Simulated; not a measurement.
**Ionisation of No: one atom, several choices of relativity**

Aim: the ionisation energy of No ([Rn] 5f14 7s2) to No⁺ ([Rn] 5f14 7s1) for each choice of relativity, and which comes nearest the tabulated value.

Program: a radial shooting solver on a logarithmic mesh, Libxc functionals. Level of theory: Kohn-Sham, LDA (Slater exchange, Perdew-Wang correlation), spin-unpolarised, spherical densities. These are calculated values, not measurements, unless marked.

2 further runs of the same task are left out: 2 set aside as unsound or not needed.

**What was measured.**

NIST Atomic Spectra Database reports: ionisation energy of No 6.62621 eV.

The results are compared with them further down.

### Step 1. Starting point

| Item | Value |
| --- | --- |
| element | nobelium (Z = 102) |
| charge | 0 |
| electrons | 102 |
| configuration | [Rn] 5f14 7s2 |
| ion | No⁺, [Rn] 5f14 7s1 |
| choices | non-relativistic; scalar-relativistic; Dirac, 2j+1 shares; scalar-relativistic, finite nucleus; Dirac, 2j+1 shares, finite nucleus; Dirac, c × 5; Dirac, c × 100; Dirac, c × 1.25 |

The outer shells:

No
```
[Rn] core
5f [↑↓][↑↓][↑↓][↑↓][↑↓][↑↓][↑↓]
7s [↑↓]
```

No⁺
```
[Rn] core
5f [↑↓][↑↓][↑↓][↑↓][↑↓][↑↓][↑↓]
7s [↑ ]
```

In the logs a row gives level, spin channel, occupation and eigenvalue; Etot, Ekin, Encl (electron-nucleus), Eh (Hartree) and Exc are energies, all in hartree; err is the last residual, it the number of iterations.

### Step 2. non-relativistic: No

The run's settings:

```text
Z 102
configuration [Rn] 5f14 7s2
relativity non-relativistic
functional lda,pw
spin unpolarised
nucleus point
```

Log:

```text
1s      1   2.0000       -4571.31390594
2s      1   2.0000        -809.34867882
2p      1   6.0000        -785.97566758
3s      1   2.0000        -210.57363669
3p      1   6.0000        -198.82987489
3d      1  10.0000        -176.81192558
4s      1   2.0000         -55.62534920
4p      1   6.0000         -49.99823103
4d      1  10.0000         -39.42948784
4f      1  14.0000         -24.60923411
5s      1   2.0000         -11.99705647
5p      1   6.0000          -9.67318760
5d      1  10.0000          -5.52543049
5f      1  14.0000          -0.58440012
6s      1   2.0000          -1.49351254
6p      1   6.0000          -0.87377628
7s      1   2.0000          -0.12864425
Etot -32783.24145024228
Ekin 32775.080982124055
Encl -77838.43683718113
Eh 12785.556773470737
Exc -505.4423686559444
err 1.6046414593118413e-08
it 14
```

7s is the highest filled level (-3.501 eV).

From the orbitals of this run (lengths in bohr):

```
level  occupation  energy (eV)     <r>  outermost maximum (interpolated)  90 % within  nodes
   4f          14      -669.65  0.2906                             0.240        0.443      0
   5s           2      -326.46  0.6426                             0.614        0.904      4
   5p           6      -263.22  0.6640                             0.627        0.942      3
   5d          10      -150.35  0.7212                             0.660         1.05      2
   6s           2      -40.641   1.486                              1.33         2.13      5
   6p           6      -23.777   1.692                              1.46         2.47      4
   5f          14      -15.902  0.9721                             0.757         1.54      1
   7s           2       -3.501   4.493                              3.81         6.62      6
```

The radial density on a logarithmic grid:

```
r (bohr)  4πr²ρ (e/bohr)
0.000578           2.863
0.000949           7.158
 0.00155           16.82
 0.00252           36.62
 0.00414           71.15
 0.00674           112.2
  0.0110           133.0
  0.0179           124.4
  0.0294           153.8
  0.0478           192.9
  0.0779           169.0
   0.128           186.5
   0.208           136.9
   0.340           108.5
   0.553           55.32
   0.908           33.15
    1.48           11.56
    2.41           2.268
    3.96          0.6254
    6.45          0.1817
```

### Step 3. non-relativistic: No⁺

The run's settings:

```text
Z 102
configuration [Rn] 5f14 7s1
relativity non-relativistic
functional lda,pw
spin unpolarised
nucleus point
```

Log:

```text
1s      1   2.0000       -4571.53845611
2s      1   2.0000        -809.57291528
2p      1   6.0000        -786.19994536
3s      1   2.0000        -210.79767818
3p      1   6.0000        -199.05392253
3d      1  10.0000        -177.03598714
4s      1   2.0000         -55.84941810
4p      1   6.0000         -50.22230063
4d      1  10.0000         -39.65355650
4f      1  14.0000         -24.83328050
5s      1   2.0000         -12.22108765
5p      1   6.0000          -9.89722731
5d      1  10.0000          -5.74948665
5f      1  14.0000          -0.80827975
6s      1   2.0000          -1.71678692
6p      1   6.0000          -1.09578962
7s      1   1.0000          -0.30152557
Etot -32783.028115315996
Ekin 32774.882048762294
Encl -77815.47739460722
Eh 12762.863322045856
Exc -505.2960915169266
err 6.875071218034792e-09
it 15
```

non-relativistic gives an ionisation energy of 5.805 eV.

### Step 4. scalar-relativistic: No

The run's settings:

```text
Z 102
configuration [Rn] 5f14 7s2
relativity scalar-relativistic
functional lda,pw
spin unpolarised
nucleus point
c 137.035999084
```

Log:

```text
1s      1   2.0000       -5525.83514512
2s      1   2.0000       -1076.55498269
2p      1   6.0000        -854.36949714
3s      1   2.0000        -280.26085543
3p      1   6.0000        -220.09717987
3d      1  10.0000        -176.65552365
4s      1   2.0000         -75.36249655
4p      1   6.0000         -55.83535154
4d      1  10.0000         -39.29153537
4f      1  14.0000         -22.76304424
5s      1   2.0000         -17.42449677
5p      1   6.0000         -11.10955738
5d      1  10.0000          -5.38424622
5f      1  14.0000          -0.21854538
6s      1   2.0000          -2.36382397
6p      1   6.0000          -0.95038469
7s      1   2.0000          -0.15969243
Etot -36574.873645381485
Ekin 45505.6809394474
Encl -94937.59687168346
Eh 13411.930668377216
Exc -554.8883815226349
err 4.451735875015691e-09
it 17
```

Highest occupied level: 7s at -4.345 eV.

### Step 5. scalar-relativistic: No⁺

The run's settings:

```text
Z 102
configuration [Rn] 5f14 7s1
relativity scalar-relativistic
functional lda,pw
spin unpolarised
nucleus point
c 137.035999084
```

Log:

```text
1s      1   2.0000       -5526.09677777
2s      1   2.0000       -1076.81570798
2p      1   6.0000        -854.63021919
3s      1   2.0000        -280.52078889
3p      1   6.0000        -220.35710276
3d      1  10.0000        -176.91546654
4s      1   2.0000         -75.62256360
4p      1   6.0000         -56.09544557
4d      1  10.0000         -39.55162571
4f      1  14.0000         -23.02304466
5s      1   2.0000         -17.68470462
5p      1   6.0000         -11.36996886
5d      1  10.0000          -5.64501551
5f      1  14.0000          -0.47980303
6s      1   2.0000          -2.62662598
6p      1   6.0000          -1.21213438
7s      1   1.0000          -0.37174974
Etot -36574.61043696948
Ekin 45505.3379784352
Encl -94910.74140964469
Eh 13385.509810246145
Exc -554.7168160061374
err 2.0284917604838248e-10
it 16
```

scalar-relativistic gives an ionisation energy of 7.162 eV.

### Step 6. Dirac, 2j+1 shares: No

The run's settings:

```text
Z 102
configuration [Rn] 5f14 7s2
relativity Dirac
functional lda,pw
spin unpolarised
j_filling average
nucleus point
c 137.035999084
```

Log:

```text
1s1/2   1   2.0000       -5508.38966811
2s1/2   1   2.0000       -1071.49635101
2p1/2   1   2.0000       -1035.95812908
2p3/2   1   4.0000        -797.34451416
3s1/2   1   2.0000        -278.82895549
3p1/2   1   2.0000        -262.80047245
3p3/2   1   4.0000        -206.34152443
3d3/2   1   4.0000        -182.26427032
3d5/2   1   6.0000        -171.61150878
4s1/2   1   2.0000         -74.95538877
4p1/2   1   2.0000         -67.55254514
4p3/2   1   4.0000         -52.07984828
4d3/2   1   4.0000         -40.73194980
4d5/2   1   6.0000         -38.02536061
4f5/2   1   6.0000         -23.05533792
4f7/2   1   8.0000         -22.29436881
5s1/2   1   2.0000         -17.32175889
5p1/2   1   2.0000         -14.23783871
5p3/2   1   4.0000         -10.13657962
5d3/2   1   4.0000          -5.71643456
5d5/2   1   6.0000          -5.11696165
5f5/2   1   6.0000          -0.26090933
5f7/2   1   8.0000          -0.17507387
6s1/2   1   2.0000          -2.34809403
6p1/2   1   2.0000          -1.43134641
6p3/2   1   4.0000          -0.82160067
7s1/2   1   2.0000          -0.16041036
Etot -36794.134247913826
Ekin 48490.849311644604
Encl -98238.05182747566
Eh 13519.199821967954
Exc -566.1315540507213
err 6.853265361680869e-09
it 17
```

Highest occupied level: 7s1/2 at -4.365 eV.

### Step 7. Dirac, 2j+1 shares: No⁺

Changes since step 6:

```diff
@@ -1,3 +1,3 @@
 Z 102
-configuration [Rn] 5f14 7s2
+configuration [Rn] 5f14 7s1
 relativity Dirac
```

Log:

```text
1s1/2   1   2.0000       -5508.65059686
2s1/2   1   2.0000       -1071.75601804
2p1/2   1   2.0000       -1036.21800475
2p3/2   1   4.0000        -797.60410039
3s1/2   1   2.0000        -279.08768839
3p1/2   1   2.0000        -263.05926546
3p3/2   1   4.0000        -206.60022386
3d3/2   1   4.0000        -182.52302847
3d5/2   1   6.0000        -171.87022924
4s1/2   1   2.0000         -75.21422061
4p1/2   1   2.0000         -67.81137855
4p3/2   1   4.0000         -52.33871171
4d3/2   1   4.0000         -40.99079934
4d5/2   1   6.0000         -38.28421421
4f5/2   1   6.0000         -23.31408947
4f7/2   1   8.0000         -22.55312619
5s1/2   1   2.0000         -17.58072451
5p1/2   1   2.0000         -14.49684879
5p3/2   1   4.0000         -10.39582818
5d3/2   1   4.0000          -5.97591589
5d5/2   1   6.0000          -5.37655924
5f5/2   1   6.0000          -0.52110925
5f7/2   1   8.0000          -0.43510500
6s1/2   1   2.0000          -2.60981660
6p1/2   1   2.0000          -1.69305957
6p3/2   1   4.0000          -1.08169625
7s1/2   1   1.0000          -0.37241336
Etot -36793.87011539666
Ekin 48490.40738437968
Encl -98211.2141563406
Eh 13492.897266043074
Exc -565.960609478812
err 5.317902202185671e-10
it 16
```

Dirac, 2j+1 shares gives an ionisation energy of 7.187 eV.

### Step 8. scalar-relativistic, finite nucleus: No

The run's settings:

```text
Z 102
configuration [Rn] 5f14 7s2
relativity scalar-relativistic
functional lda,pw
spin unpolarised
nucleus finite rms 5.8989 fm
c 137.035999084
```

Log:

```text
1s      1   2.0000       -5506.17422371
2s      1   2.0000       -1072.81348854
2p      1   6.0000        -854.47541032
3s      1   2.0000        -279.35673163
3p      1   6.0000        -220.13019782
3d      1  10.0000        -176.68308868
4s      1   2.0000         -75.10810105
4p      1   6.0000         -55.84654656
4d      1  10.0000         -39.30051288
4f      1  14.0000         -22.77011580
5s      1   2.0000         -17.35354299
5p      1   6.0000         -11.11326798
5d      1  10.0000          -5.38700206
5f      1  14.0000          -0.22024206
6s      1   2.0000          -2.35065603
6p      1   6.0000          -0.95177328
7s      1   2.0000          -0.15917216
Etot -36524.26298781328
Ekin 45117.3537621725
Encl -94496.22890241438
Eh 13408.996100638373
Exc -554.3839482097676
err 2.012453898712171e-08
it 16
```

The top filled level is 7s, -4.331 eV.

### Step 9. scalar-relativistic, finite nucleus: No⁺

Changes since step 8:

```diff
@@ -1,3 +1,3 @@
 Z 102
-configuration [Rn] 5f14 7s2
+configuration [Rn] 5f14 7s1
 relativity scalar-relativistic
```

Log:

```text
1s      1   2.0000       -5506.43534022
2s      1   2.0000       -1073.07370624
2p      1   6.0000        -854.73562763
3s      1   2.0000        -279.61616618
3p      1   6.0000        -220.38962291
3d      1  10.0000        -176.94253361
4s      1   2.0000         -75.36766919
4p      1   6.0000         -56.10614072
4d      1  10.0000         -39.56010335
4f      1  14.0000         -23.02961720
5s      1   2.0000         -17.61325055
5p      1   6.0000         -11.37317498
5d      1  10.0000          -5.64726269
5f      1  14.0000          -0.48098152
6s      1   2.0000          -2.61292753
6p      1   6.0000          -1.21298937
7s      1   1.0000          -0.37065371
Etot -36524.00057779256
Ekin 45117.01647110206
Encl -94469.4310955897
Eh 13382.62689111649
Exc -554.2128444214154
err 1.3817998880928851e-08
it 16
```

Δ-SCF with scalar-relativistic, finite nucleus: 7.141 eV.

(Continued in part 2 of 2.)

Time and hardware: 16 timed runs behind this needed 0.19 to 0.32 s of wall time each (median 0.29 s), on one thread (processor not recorded).
